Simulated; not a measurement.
# SnSbS: one candidate of a structure search

Where does this trial cell of SnSbS go when cell and atoms are let free?

Computed with an electronic-structure code (DFT PBE, scalar-relativistic, plane waves, PAW, unless a step's input says otherwise).

## (1) The system as given

The structure is trigonal, space group P3m1 (No. 156). Conventional cell: a = 3.789 Å, b = 3.789 Å, c = 6.412 Å, α = 90.00°, β = 90.00°, γ = 120.00°. Sn (site symmetry 3m) is surrounded by 3 S at 2.63 Å and 3 Sb at 2.71 Å. Sb (site symmetry 3m) has 3 Sn at 2.71 Å as nearest neighbours. S (site symmetry 3m) has 3 Sn at 2.63 Å as nearest neighbours.

Structure file:

```
CELL_PARAMETERS angstrom
3.78881 0.00000 0.00000
-1.89441 3.28121 0.00000
0.00000 0.00000 6.41244
ATOMIC_POSITIONS crystal
Sn 0.33333 0.66667 0.00765
Sb 0.00000 0.00000 0.75771
S 0.66667 0.33333 0.23464
```

A structure generator made this guess: species swapped into a database cell of SnSeS (P3m1, No. 156), with Sb on the Se sites. Its size is a rough estimate.

## (2) The guess as it stands, on a coarse mesh

input.yaml reads:

```yaml
crystal:
  lattice:
    - [3.78881105, 0.0, 0.0]
    - [-1.89440553, 3.28120662, 0.0]
    - [0.0, 0.0, 6.41244388]
  atoms:
    - { symbol: Sn, position: [0.33333333, 0.66666667, 0.00764606] }
    - { symbol: Sb, position: [0.0, 0.0, 0.7577104] }
    - { symbol: S, position: [0.66666667, 0.33333333, 0.23464455] }
basis:
  ecutwfc: 420
kpoints:
  mp_grid: { grid: [6, 6, 4] }
hamiltonian:
  xc: pbe
scf:
  occupations: { method: gaussian, width: 0.1 }
  lower_state_search: "off"
output:
  forces: true
  stress: true
  eigenvalues: true
```

Launch:

```bash
$ dft run input.yaml --threads 1 --pin off --max-ram 2560MiB --backend cpu --events-out ev --progress --plain --runs-dir out
```

The program printed, cut to the lines that bear on the results:

```text
Warning: RAYON_NUM_THREADS=1 ignored (pool sized by the plan → 1); use --threads N
[...]
Pseudopotentials: kind: paw
Pseudopotential: Sn, paw, valence charge 14, recommended cutoff 420 eV (normal), Sn.paw
Pseudopotential: Sb, paw, valence charge 15, recommended cutoff 420 eV (normal), Sb.paw
Pseudopotential: S, paw, valence charge 6, recommended cutoff 420 eV (normal), S.paw
Functional definition: PBE
[...]
Crystal: 3 atoms, lattice volume = 79.719 Å³
Basis set: ecut = 420 eV, 1557 PW (Γ), exchange–correlation on 54×54×90 points (8 copies of the dense FFT grid, shifted against one another)
Bands: 22, of which v1, the nominal top of the filled ones, is band 18 counted from 1 (17 counted from 0)
Symmetry: 6 space group operations
[...]
SCF iter   7: F=-13409.811096 eV  HF=-13409.811096 eV  |F-HF|=7.31e-10  |Δ(HF+E_count)|=   4.83e-8  Δρ=3.23e-6  dr2=1.09e-8  ethr=2.86e-10  ⟨swp⟩=7.5  Hψ=2650  notcnv=0
[...]
SCF converged after 7 iterations
Free energy (F): -13409.811096 eV
[...]
E sigma→0 (E₀):  -13409.806077 eV
Entropy (-TS):   -0.010038 eV (-3.346 meV/atom)
Fermi energy:    8.244913 eV
[...]
--- Forces (eV/Å), atoms counted from 1 ---
  atom   1  Sn    -0.00000000     0.00000000     2.83767725
  atom   2  Sb     0.00000000     0.00000000    -3.78452301
  atom   3  S     -0.00000000     0.00000000     0.94680593
[...]
--- Stress (GPa, compression-positive) ---
        7.629486       0.000000      -0.000000
        0.000000       7.629486       0.000000
        0.000000       0.000000      14.847755
  P = ⅓ Tr σ = 10.0356 GPa (100.356 kbar)
--- Band table (eV; the first three rows and the last of 24) ---
[... band rows left out ...]
[...]
```

It took 10 s on 1 thread of AMD EPYC (Zen 3), shared host; peak memory 0.4 GiB.

The probe gives pressure 10.0 GPa, largest force 3.78 eV/Å, gap on this mesh none (metal). A cheap, loose relaxation comes first.

## (3) A loose first relaxation

Edit input.yaml of step 2 so:

```diff
@@ -22 +22,6 @@
   eigenvalues: true
+relax:
+  adjacent_minimum: "off"
+  f_tol: 0.04
+  max_steps: 70
+  cell: { stress_tol: 0.4 }
```

Launch:

```bash
$ dft run input.yaml --threads 1 --pin off --max-ram 2560MiB --backend cpu --events-out ev --progress --plain --runs-dir out
```

The program printed:

```text
Warning: RAYON_NUM_THREADS=1 ignored (pool sized by the plan → 1); use --threads N
Engine: dft, x86_64-unknown-linux-gnu
[... 5 set-up lines as earlier in the session ...]
  parameter kappa = 0.804
  parameter beta = 0.06672455060314922
  exchange = pbe_x(kappa = kappa, mu = beta*pi^2/3)
  correlation = pbe_c(beta = beta)
Crystal: 3 atoms, lattice volume = 79.719 Å³
Basis set: ecut = 420 eV, 1557 PW (Γ), exchange–correlation on 54×54×90 points (8 copies of the dense FFT grid, shifted against one another)
Bands: 22, of which v1, the nominal top of the filled ones, is band 18 counted from 1 (17 counted from 0)
[... 1 set-up line as earlier in the session ...]
Space group: P3m1 (ITA 156), of the structure as read, at distance tolerance 4.3e-5 Å
k-points: 24 of 144 (time reversal used)
Non-local potential: Sn, projectors of the file, l = 0: 2, l = 1: 2, l = 2: 2, l = 3: 2
Non-local potential: Sb, projectors of the file, l = 0: 2, l = 1: 2, l = 2: 2, l = 3: 2
Non-local potential: S, projectors of the file, l = 0: 2, l = 1: 2, l = 2: 2
PAW form: soft (Blöchl's): semilocal exchange-correlation on the pseudo side does not see the compensation charge
PAW one-centre angular grid: Sn, 590 points (default); XC on 64 Gauss nodes
PAW one-centre angular grid: Sb, 590 points (default); XC on 64 Gauss nodes
PAW one-centre angular grid: S, 110 points (default); XC on 64 Gauss nodes
Initial density: superposition of atomic densities (neutral atoms: chi_scale 0, normalization atom), corrected by the library's trained network
Initial wavefunctions: pseudopotential atomic-orbital guess
Functional: x = pbe(κ = 0.804, μ = 0.2195149727645171), c = pbe(β = 0.06672455060314922)
SCF iter   1: F=—  HF=-13409.816010 eV  |F-HF|=—  |Δ(HF+E_count)|=         —  Δρ=3.09e-3  dr2=1.67e-2  ethr=1.77e-3  ⟨swp⟩=6.5  Hψ=2693  notcnv=0
preconditioner: auto → LDOS  [metal: Δε(μ)=0.082 eV  Ē_g=9.118 eV  σ=0.100 eV  W_gap=0.39  n_scr=22 (ndim 8)  ℏωp=16.1 eV  f_vac=0.045  D(μ)=1.93/eV (n_scr^D=10)  β→1.0]
SCF iter   2: F=—  HF=-13409.811808 eV  |F-HF|=—  |Δ(HF+E_count)|=   4.20e-3  Δρ=1.75e-3  dr2=3.61e-3  ethr=4.76e-5  ⟨swp⟩=2.0  Hψ=1180  notcnv=0
SCF iter   3: F=—  HF=-13409.811279 eV  |F-HF|=—  |Δ(HF+E_count)|=   5.28e-4  Δρ=6.15e-4  dr2=5.59e-4  ethr=1.03e-5  ⟨swp⟩=2.0  Hψ=934  notcnv=0
SCF iter   4: F=—  HF=-13409.811162 eV  |F-HF|=—  |Δ(HF+E_count)|=   1.18e-4  Δρ=1.36e-4  dr2=2.16e-5  ethr=1.60e-6  ⟨swp⟩=2.0  Hψ=885  notcnv=0
SCF iter   5: F=—  HF=-13409.811095 eV  |F-HF|=—  |Δ(HF+E_count)|=   6.64e-5  Δρ=3.92e-5  dr2=2.06e-6  ethr=6.16e-8  ⟨swp⟩=2.0  Hψ=932  notcnv=0
SCF iter   6: F=—  HF=-13409.811095 eV  |F-HF|=—  |Δ(HF+E_count)|=   2.62e-7  Δρ=1.31e-5  dr2=1.49e-7  ethr=5.89e-9  ⟨swp⟩=2.0  Hψ=813  notcnv=0
SCF iter   7: F=-13409.811096 eV  HF=-13409.811096 eV  |F-HF|=7.51e-10  |Δ(HF+E_count)|=   4.83e-8  Δρ=3.23e-6  dr2=1.10e-8  ethr=2.86e-10  ⟨swp⟩=7.5  Hψ=2649  notcnv=0
SCF 1 converged in 7 iterations: F = -13409.811096 eV  dr2 = 1.10e-8
relax step   1: F+E_penalty+E_count = -13409.81109554 eV  Δ(F+E_penalty+E_count) = +0.000e0 eV  max|allowed force component| = 3.785e0 eV/Å  Δτ_max = 0.0000 Å  P = +10.036 GPa  Ω = 79.719 Å³  (7 SCF iters, dr2 threshold 1.00e-7 eV, accepted)
Crystal: 3 atoms, lattice volume = 82.854 Å³
Basis set: ecut = 420 eV, 1629 PW (Γ), exchange–correlation on 54×54×90 points (8 copies of the dense FFT grid, shifted against one another)
Initial density: handed on by an earlier stage of this run
Initial wavefunctions: those handed on with the density
iter 1 solved again at ethr=1.39e-4 eV; its pass at ethr=3.10e-3 eV (dr2=4.87e-2 eV) is discarded
SCF iter   1: F=—  HF=-13410.617826 eV  |F-HF|=—  |Δ(HF+E_count)|=         —  Δρ=9.45e-3  dr2=4.92e-2  ethr=1.39e-4  ⟨swp⟩=2.0  Hψ=3317  notcnv=0
preconditioner: auto → LDOS  [metal: Δε(μ)=0.044 eV  Ē_g=8.626 eV  σ=0.100 eV  W_gap=0.24  n_scr=22 (ndim 8)  ℏωp=15.8 eV  f_vac=0.019  D(μ)=1.91/eV (n_scr^D=10)  β→1.0]
SCF iter   2: F=—  HF=-13410.616701 eV  |F-HF|=—  |Δ(HF+E_count)|=   1.12e-3  Δρ=4.54e-3  dr2=1.84e-2  ethr=1.39e-4  ⟨swp⟩=2.0  Hψ=960  notcnv=0
SCF iter   3: F=—  HF=-13410.609867 eV  |F-HF|=—  |Δ(HF+E_count)|=   6.83e-3  Δρ=1.42e-3  dr2=2.09e-3  ethr=5.26e-5  ⟨swp⟩=2.0  Hψ=932  notcnv=0
SCF iter   4: F=—  HF=-13410.609411 eV  |F-HF|=—  |Δ(HF+E_count)|=   4.56e-4  Δρ=3.95e-4  dr2=1.75e-4  ethr=5.98e-6  ⟨swp⟩=2.0  Hψ=784  notcnv=0
SCF iter   5: F=—  HF=-13410.609432 eV  |F-HF|=—  |Δ(HF+E_count)|=   2.11e-5  Δρ=1.38e-4  dr2=2.33e-5  ethr=5.01e-7  ⟨swp⟩=2.0  Hψ=848  notcnv=0
SCF iter   6: F=—  HF=-13410.609429 eV  |F-HF|=—  |Δ(HF+E_count)|=   3.12e-6  Δρ=2.97e-5  dr2=6.71e-7  ethr=6.66e-8  ⟨swp⟩=3.0  Hψ=960  notcnv=0
SCF iter   7: F=-13410.609430 eV  HF=-13410.609430 eV  |F-HF|=2.89e-9  |Δ(HF+E_count)|=   3.57e-7  Δρ=6.75e-6  dr2=4.54e-8  ethr=8.57e-10  ⟨swp⟩=7.0  Hψ=2437  notcnv=0
SCF 2 converged in 7 iterations: F = -13410.609430 eV  dr2 = 4.54e-8
relax step   2: F+E_penalty+E_count = -13410.60942955 eV  Δ(F+E_penalty+E_count) = -7.983e-1 eV  max|allowed force component| = 8.470e-1 eV/Å  Δτ_max = 0.1949 Å  P = +1.199 GPa  Ω = 82.854 Å³  energy of the carried Pulay correction = -8.425e-4 eV  (7 SCF iters, dr2 threshold 3.00e-7 eV, accepted)
Crystal: 3 atoms, lattice volume = 78.360 Å³
Basis set: ecut = 420 eV, 1499 PW (Γ), exchange–correlation on 54×54×90 points (8 copies of the dense FFT grid, shifted against one another)
iter 1 solved again at ethr=3.67e-4 eV; its pass at ethr=3.10e-3 eV (dr2=1.28e-1 eV) is discarded
SCF iter   1: F=—  HF=-13410.767343 eV  |F-HF|=—  |Δ(HF+E_count)|=         —  Δρ=8.73e-3  dr2=1.30e-1  ethr=3.67e-4  ⟨swp⟩=1.0  Hψ=3516  notcnv=0
preconditioner: auto → Kerker (q_TF=auto, 2.385 Å⁻¹)  [metal: Δε(μ)=0.075 eV  Ē_g=8.511 eV  σ=0.100 eV  W_gap=0.38  n_scr=22 (ndim 8)  ℏωp=16.2 eV  f_vac=0.006  D(μ)=2.50/eV (n_scr^D=22)]
SCF iter   2: F=—  HF=-13410.748057 eV  |F-HF|=—  |Δ(HF+E_count)|=   1.93e-2  Δρ=5.27e-3  dr2=5.45e-2  ethr=3.67e-4  ⟨swp⟩=1.0  Hψ=528  notcnv=0
SCF iter   3: F=—  HF=-13410.734702 eV  |F-HF|=—  |Δ(HF+E_count)|=   1.34e-2  Δρ=1.20e-3  dr2=2.80e-3  ethr=1.56e-4  ⟨swp⟩=2.0  Hψ=715  notcnv=0
SCF iter   4: F=—  HF=-13410.734472 eV  |F-HF|=—  |Δ(HF+E_count)|=   2.30e-4  Δρ=4.81e-4  dr2=3.36e-4  ethr=8.01e-6  ⟨swp⟩=2.5  Hψ=881  notcnv=0
SCF iter   5: F=—  HF=-13410.734506 eV  |F-HF|=—  |Δ(HF+E_count)|=   3.34e-5  Δρ=1.38e-4  dr2=4.03e-5  ethr=9.60e-7  ⟨swp⟩=3.0  Hψ=920  notcnv=0
SCF iter   6: F=—  HF=-13410.734511 eV  |F-HF|=—  |Δ(HF+E_count)|=   4.90e-6  Δρ=5.04e-5  dr2=4.52e-6  ethr=1.15e-7  ⟨swp⟩=2.0  Hψ=704  notcnv=0
SCF iter   7: F=—  HF=-13410.734511 eV  |F-HF|=—  |Δ(HF+E_count)|=   5.89e-7  Δρ=1.90e-5  dr2=5.71e-7  ethr=1.29e-8  ⟨swp⟩=2.7  Hψ=883  notcnv=0
SCF iter   8: F=-13410.734511 eV  HF=-13410.734511 eV  |F-HF|=6.64e-9  |Δ(HF+E_count)|=   7.92e-8  Δρ=5.44e-6  dr2=4.32e-8  ethr=8.57e-10  ⟨swp⟩=6.1  Hψ=2266  notcnv=0
SCF 3 converged in 8 iterations: F = -13410.734511 eV  dr2 = 4.32e-8
relax step   3: F+E_penalty+E_count = -13410.73451135 eV  Δ(F+E_penalty+E_count) = -1.251e-1 eV  max|allowed force component| = 1.064e0 eV/Å  Δτ_max = 0.1421 Å  P = +0.449 GPa  Ω = 78.360 Å³  energy of the carried Pulay correction = +3.756e-4 eV  (8 SCF iters, dr2 threshold 3.00e-7 eV, accepted)
[... 10 lines left out ...]
relax step   4: F+E_penalty+E_count = -13410.78875326 eV  Δ(F+E_penalty+E_count) = -5.424e-2 eV  max|allowed force component| = 2.939e-1 eV/Å  Δτ_max = 0.0487 Å  P = +0.466 GPa  Ω = 78.813 Å³  energy of the carried Pulay correction = +2.494e-4 eV  (6 SCF iters, dr2 threshold 3.00e-7 eV, accepted)
[... 10 lines left out ...]
relax step   5: F+E_penalty+E_count = -13410.79629311 eV  Δ(F+E_penalty+E_count) = -7.540e-3 eV  max|allowed force component| = 8.049e-2 eV/Å  Δτ_max = 0.0226 Å  P = +0.345 GPa  Ω = 79.094 Å³  energy of the carried Pulay correction = +1.718e-4 eV  (6 SCF iters, dr2 threshold 3.00e-7 eV, accepted)
[... 9 lines left out ...]
relax step   6: F+E_penalty+E_count = -13410.79817125 eV  Δ(F+E_penalty+E_count) = -1.878e-3 eV  max|allowed force component| = 5.325e-2 eV/Å  Δτ_max = 0.0167 Å  P = +0.107 GPa  Ω = 79.228 Å³  energy of the carried Pulay correction = +1.349e-4 eV  (5 SCF iters, dr2 threshold 3.00e-7 eV, accepted)
[... 10 lines left out ...]
relax step   7: F+E_penalty+E_count = -13410.80130393 eV  Δ(F+E_penalty+E_count) = -3.133e-3 eV  max|allowed force component| = 5.915e-2 eV/Å  Δτ_max = 0.0468 Å  P = -0.016 GPa  Ω = 78.592 Å³  energy of the carried Pulay correction = +3.110e-4 eV  (6 SCF iters, dr2 threshold 1.77e-7 eV, accepted)
[... 11 lines left out ...]
relax step   8: F+E_penalty+E_count = -13410.80514121 eV  Δ(F+E_penalty+E_count) = -3.837e-3 eV  max|allowed force component| = 1.334e-1 eV/Å  Δτ_max = 0.0976 Å  P = +0.151 GPa  Ω = 76.780 Å³  energy of the carried Pulay correction = +8.204e-4 eV  (7 SCF iters, dr2 threshold 2.19e-7 eV, accepted)
[... 10 lines left out ...]
relax step   9: F+E_penalty+E_count = -13410.80657276 eV  Δ(F+E_penalty+E_count) = -1.432e-3 eV  max|allowed force component| = 2.088e-2 eV/Å  Δτ_max = 0.0188 Å  P = -0.044 GPa  Ω = 76.630 Å³  energy of the carried Pulay correction = +8.630e-4 eV  (5 SCF iters, dr2 threshold 3.00e-7 eV, accepted)
Basis set: ecut = 420 eV, 1487 PW (Γ), exchange–correlation on 50×50×90 points (8 copies of the dense FFT grid, shifted against one another)
Initial wavefunctions: pseudopotential atomic-orbital guess (no wavefunctions were taken with the density)
iter 1 solved again at ethr=1.84e-7 eV; its pass at ethr=3.10e-3 eV (dr2=6.43e-5 eV) is discarded
SCF iter   1: F=—  HF=-13410.806072 eV  |F-HF|=—  |Δ(HF+E_count)|=         —  Δρ=5.79e-5  dr2=5.38e-7  ethr=1.84e-7  ⟨swp⟩=3.5  Hψ=4045  notcnv=0
preconditioner: auto → Kerker (q_TF=auto, 2.394 Å⁻¹)  [metal: Δε(μ)=0.091 eV  Ē_g=8.376 eV  σ=0.100 eV  W_gap=0.47  n_scr=22 (ndim 8)  ℏωp=16.4 eV  f_vac=0.000  D(μ)=1.73/eV (n_scr^D=10)]
SCF iter   2: F=—  HF=-13410.806087 eV  |F-HF|=—  |Δ(HF+E_count)|=   1.46e-5  Δρ=3.17e-5  dr2=2.41e-7  ethr=1.54e-9  ⟨swp⟩=2.5  Hψ=932  notcnv=0
SCF iter   3: F=—  HF=-13410.806087 eV  |F-HF|=—  |Δ(HF+E_count)|=   4.45e-7  Δρ=4.00e-6  dr2=3.80e-8  ethr=6.89e-10  ⟨swp⟩=2.5  Hψ=856  notcnv=0
SCF iter   4: F=—  HF=-13410.806087 eV  |F-HF|=—  |Δ(HF+E_count)|=   2.21e-9  Δρ=1.87e-6  dr2=8.95e-9  ethr=1.08e-10  ⟨swp⟩=2.0  Hψ=640  notcnv=0
SCF iter   5: F=-13410.806087 eV  HF=-13410.806087 eV  |F-HF|=6.06e-10  |Δ(HF+E_count)|=  5.64e-11  Δρ=4.38e-7  dr2=7.10e-10  ethr=5.49e-12  ⟨swp⟩=3.8  Hψ=2007  notcnv=0
SCF 10 converged in 5 iterations: F = -13410.806087 eV  dr2 = 7.10e-10
relax step  10: F+E_penalty+E_count = -13410.80608748 eV  Δ(F+E_penalty+E_count) = +4.853e-4 eV  max|allowed force component| = 2.096e-2 eV/Å  Δτ_max = 0.0000 Å  P = -0.058 GPa  Ω = 76.630 Å³  stress off target by 1.07e-1 GPa  SCF on the basis re-selected at this cell (its energy is not comparable with the rows above)  (5 SCF iters)
basis re-selected at this cell: Δ(F+E_penalty+E_count) = +4.853e-4 eV, ΔP = -0.014 GPa vs the last step (what re-selecting the basis moved, of the pressure what is left beyond the Pulay correction that the steps carried, after the strain that the cell walked since its last selection, with what the two solves' SCF thresholds leave and, on support functions, any second-order correction that the steps lacked; it is no measure of the basis error at this ecutwfc). The dense FFT grid was sized anew with the basis: this SCF ran on 25×25×45 points, the steps before it on 27×27×45, so part of this shift can come from that change (see relax.cell in the input reference). This SCF's stress stands 1.07e-1 GPa from its target on what of the cell is left free (relax.cell.stress_tol is 4.00e-1 GPa) and its largest allowed force component is 2.10e-2 eV/Å (relax.f_tol is 4.00e-2 eV/Å): within both
SCF converged after 5 iterations
Free energy (F): -13410.806087 eV
Harris-Foulkes:  -13410.806087 eV  (|F-HF|=6.06e-10)
Internal energy: -13410.797424 eV  (E = F + TS)
E sigma→0 (E₀):  -13410.801756 eV
Entropy (-TS):   -0.008663 eV (-2.888 meV/atom)
Fermi energy:    9.445003 eV
--- Per-component energies (eV) ---
  E_band       = -263.105501
  E_kinetic    = 497.489086
  E_local      = -2660.583346  (includes V_loc(G=0)·N_el)
  E_nonlocal   = 357.735034
  E_hartree    = 1336.437671
  E_xc         = -617.208781
  E_vxc        = -278.436376  (∫ρ·V_xc dr)
  E_paw        = -9310.607123  (= ΣΔE_a)
  E_vpaw       = -852.185886  (= ΣTr[D̂ρ^β])
  E_aug_tail   = -0.000000  (compensation charges beyond the density's cutoff)
  E_ewald      = -3014.059964
  E_smearing   = -0.008663  (= −TS)
  E_closure    = 0.000000  (closes the sum)
  Σ components = -13410.806087   (vs F -13410.806087, Δ=0.00e0)
--- Forces (eV/Å), atoms counted from 1 ---
  atom   1  Sn     0.00000000     0.00000000    -0.01473329
  atom   2  Sb    -0.00000000     0.00000000    -0.00622526
  atom   3  S      0.00000000     0.00000000     0.02096621
  max |Σ_I F_I| component: 7.65e-6 eV/Å
--- Stress (GPa, compression-positive) ---
       -0.107153       0.000000       0.000000
        0.000000      -0.107153      -0.000000
        0.000000      -0.000000       0.039704
  P = ⅓ Tr σ = -0.0582 GPa (-0.582 kbar)
--- Band table (eV; the first three rows and the last of 24) ---
  k-point 0: bands = ["-19.8246", "-19.8246", "-19.8043", "-19.7953", "-19.7953", "-12.2893", "-12.2893", "-12.2493", "-12.2217", "-12.2217", "-4.8456", "-1.0545", "1.3610", "7.7323", "7.7323", "8.3026", "9.0908", "12.0238", "12.0238", "13.4301", "14.2404", "14.2404"]
  k-point 1: bands = ["-19.8246", "-19.8246", "-19.8043", "-19.7953", "-19.7953", "-12.2893", "-12.2893", "-12.2492", "-12.2217", "-12.2217", "-4.8080", "-1.3963", "2.1101", "6.5485", "7.7302", "7.7302", "10.6451", "12.1399", "12.1399", "13.2249", "13.9680", "13.9680"]
  k-point 2: bands = ["-19.8246", "-19.8246", "-19.8043", "-19.7953", "-19.7953", "-12.2893", "-12.2893", "-12.2491", "-12.2217", "-12.2217", "-4.7680", "-1.6605", "3.0890", "5.2150", "7.7281", "7.7281", "11.6314", "12.2873", "12.2873", "12.8322", "13.6835", "13.6835"]
  k-point 23: bands = ["-19.8093", "-19.8087", "-19.8038", "-19.8035", "-19.7866", "-12.2958", "-12.2607", "-12.2401", "-12.2374", "-12.2027", "-3.2049", "1.2603", "2.1266", "4.3086", "4.8019", "5.2928", "8.2456", "9.4758", "9.6931", "11.1653", "11.1925", "12.7846"]
--- Relaxed structure (9 steps of the walk, 9 accepted, 1 SCFs on fresh bases) ---
  F+E_penalty+E_count = -13410.80608748 eV   max|allowed force component| = 2.096e-2 eV/Å   (the final SCF, on the basis selected at the relaxed cell)
  cell:  # Å, volume = 76.6298 Å³
    - [3.6422710812305157, 2.775100361269974e-9, -1.5824385062278873e-33]
    - [-1.8211355430185652, 3.1542992824274907, -1.5580926507506003e-33]
    - [-2.6782275406994516e-33, -4.591247212627626e-33, 6.669949821102375]
  atoms:
    - { symbol: Sn, position: [0.33333333333333326, 0.6666666666666665, 0.04568739681940744] }
    - { symbol: Sb, position: [-2.0692307825254605e-33, -8.739150021919785e-34, 0.6703077130832571] }
    - { symbol: S, position: [0.6666666666666666, 0.3333333333333333, 0.2840059000973354] }
```

It took 1.8 min on 1 thread of AMD EPYC (Zen 3), shared host; peak memory 0.42 GiB.

The steps of the relaxation:

```csv
step,E - E(step 1) (eV/cell),largest force component (eV/Å),pressure (GPa),volume (Å³)
1,0.0000,3.7845,10.04,79.72
2,-0.7983,0.8470,1.20,82.85
3,-0.9234,1.0635,0.45,78.36
4,-0.9777,0.2939,0.47,78.81
5,-0.9852,0.0805,0.34,79.09
6,-0.9871,0.0532,0.11,79.23
7,-0.9902,0.0592,-0.02,78.59
8,-0.9940,0.1334,0.15,76.78
9,-0.9955,0.0209,-0.04,76.63
10,-0.9950,0.0210,-0.06,76.63
```

Step 1 is the start. Step 10 repeats the geometry before it on a plane-wave basis chosen anew for that cell, so its energy need not be comparable with the rows above.

|  | before | after | change |
| --- | --- | --- | --- |
| a (Å) | 3.789 | 3.642 | -3.9 % |
| b (Å) | 3.789 | 3.642 | -3.9 % |
| c (Å) | 6.412 | 6.670 | +4.0 % |
| volume (Å³/atom) | 26.57 | 25.54 | -3.9 % |
| shortest distance (Å) | 2.628 | 2.636 | +0.3 % |
| space group (0.01 Å) | P3m1 | P3m1 | same |

Forces and stress were held to the start's 6 operations: a distortion of lower symmetry was not tested.

(Continued in part 2 of 3.)
